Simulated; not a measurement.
A first try at a scan of the energy under strain of MoRu, space group P-6m2, using the Python package of the program (0.2.0).

Script `strain_moru.py`:
```python
import dft as az
import numpy as np

VECTORS = np.array([
    [2.7774148, 0.0, 0.0],
    [-1.3887074, 2.40531177, 0.0],
    [0.0, 0.0, 4.463707],
])
SITES = [
    ("Mo", (2 / 3, 1 / 3, 0.0)),
    ("Ru", (1 / 3, 2 / 3, 0.5)),
]


def crystal_on(cell):
    crystal = az.Crystal(lattice=az.Lattice.of(cell))
    for symbol, position in SITES:
        crystal = crystal.atom(symbol, position)
    return crystal


def main() -> None:
    values = np.linspace(-0.05, 0.05, 5)
    energies = []
    for d in values:
        strain = np.diag([d, d, (1 + d) ** -2 - 1])
        cell = VECTORS @ (np.eye(3) + strain)
        model = (
            crystal_on(cell).calculation()
            .functional("pbesol")
            .occupations(az.OccupationsMethod.FERMI_DIRAC)
            .basis(16 * az.Ha)
            .spin("collinear", total=6, lock="hard")
            .scf(max_iterations=90)
            .kpoints(14, 14, 8)
            .stress()
        )
        data = model.run(threads=1).report
        energies.append(data["free_energy_ev"] / len(SITES))
        s = data["stress_gpa"]
        print(f"d = {d:+.4f}  stress xx yy zz xy (GPa, compression positive): {s[0][0]:8.3f} {s[1][1]:8.3f} {s[2][2]:8.3f} {s[0][1]:8.3f}")
    energies = np.array(energies)

    for value, e in zip(values, energies):
        print(f"strain {value:7.3f}   E - Emin = {1000 * (e - energies.min()):9.3f} meV/atom")
    curvature = 2 * np.polyfit(values, energies, 3)[1]
    volume = abs(np.linalg.det(VECTORS)) / len(SITES)
    print(f"d2E/dd2 over the volume: {curvature / volume * 160.21766:.1f} GPa")


if __name__ == "__main__":
    main()
```

Output of `python strain_moru.py`:
```text
DeckWarning: output.stress: scf.convergence.dr2_threshold = 1e-7 eV (the SCF's general default) is looser than the 2e-10 eV advised for a printed stress (1e-10 eV for each atom of the cell: 2). What [...]
d = -0.0500  stress xx yy zz xy (GPa, compression positive):   63.586   63.586   26.372    0.000
d = -0.0250  stress xx yy zz xy (GPa, compression positive):   51.906   51.906   40.597    0.000
d = +0.0000  stress xx yy zz xy (GPa, compression positive):   44.216   44.216   56.373    0.000
d = +0.0250  stress xx yy zz xy (GPa, compression positive):   41.459   41.459   68.571   -0.000
d = +0.0500  stress xx yy zz xy (GPa, compression positive):   42.219   42.219   76.807   -0.000
strain  -0.050   E - Emin =   116.730 meV/atom
strain  -0.025   E - Emin =     0.000 meV/atom
strain   0.000   E - Emin =     3.571 meV/atom
strain   0.025   E - Emin =    97.759 meV/atom
strain   0.050   E - Emin =   237.861 meV/atom
d2E/dd2 over the volume: 1484.2 GPa
```
(Warnings from the package without file and line, shortened.)

No error stopped it. What is wrong with the input all the same?

The fault: an unphysical total moment is held. The change:

`strain_moru.py`
```python
import dft as az
import numpy as np

VECTORS = np.array([
    [2.7774148, 0.0, 0.0],
    [-1.3887074, 2.40531177, 0.0],
    [0.0, 0.0, 4.463707],
])
SITES = [
    ("Mo", (2 / 3, 1 / 3, 0.0)),
    ("Ru", (1 / 3, 2 / 3, 0.5)),
]


def crystal_on(cell):
    crystal = az.Crystal(lattice=az.Lattice.of(cell))
    for symbol, position in SITES:
        crystal = crystal.atom(symbol, position)
    return crystal


def main() -> None:
    values = np.linspace(-0.05, 0.05, 5)
    energies = []
    for d in values:
        strain = np.diag([d, d, (1 + d) ** -2 - 1])
        cell = VECTORS @ (np.eye(3) + strain)
        model = (
            crystal_on(cell).calculation()
            .functional("pbesol")
            .occupations(az.OccupationsMethod.FERMI_DIRAC)
            .basis(16 * az.Ha)
            .scf(max_iterations=90)
            .kpoints(14, 14, 8)
            .stress()
        )
        data = model.run(threads=1).report
        energies.append(data["free_energy_ev"] / len(SITES))
        s = data["stress_gpa"]
        print(f"d = {d:+.4f}  stress xx yy zz xy (GPa, compression positive): {s[0][0]:8.3f} {s[1][1]:8.3f} {s[2][2]:8.3f} {s[0][1]:8.3f}")
    energies = np.array(energies)

    for value, e in zip(values, energies):
        print(f"strain {value:7.3f}   E - Emin = {1000 * (e - energies.min()):9.3f} meV/atom")
    curvature = 2 * np.polyfit(values, energies, 3)[1]
    volume = abs(np.linalg.det(VECTORS)) / len(SITES)
    print(f"d2E/dd2 over the volume: {curvature / volume * 160.21766:.1f} GPa")


if __name__ == "__main__":
    main()
```

After the fix:

```console
$ python strain_moru.py
d = -0.0500  stress xx yy zz xy (GPa, compression positive):   11.872   11.872  -38.762   -0.000
d = -0.0250  stress xx yy zz xy (GPa, compression positive):   -0.961   -0.961  -28.113   -0.000
d = +0.0000  stress xx yy zz xy (GPa, compression positive):  -10.714  -10.714  -12.265    0.000
d = +0.0250  stress xx yy zz xy (GPa, compression positive):  -15.628  -15.628    3.073   -0.000
d = +0.0500  stress xx yy zz xy (GPa, compression positive):  -15.364  -15.364   13.833    0.000
strain  -0.050   E - Emin =   257.469 meV/atom
strain  -0.025   E - Emin =    68.095 meV/atom
strain   0.000   E - Emin =     0.000 meV/atom
strain   0.025   E - Emin =    42.871 meV/atom
strain   0.050   E - Emin =   154.265 meV/atom
d2E/dd2 over the volume: 1750.0 GPa
```

Total energies depend on the potentials; only differences at equal settings carry meaning. No spin polarisation was allowed. The curvature belongs to this strain pattern and to the cell's stress; it equals a single elastic constant only for simple patterns. In a metal a curvature from energy changes of a few meV or less hangs on mesh and smearing, in size and even in sign. This cell is a computed structure, which may not be the phase found in nature. The ions keep their fractional positions (clamped ions). Hardware and time: 44 s on 1 thread of Arm Neoverse N1 (shared host), peak memory 0.44 GiB.
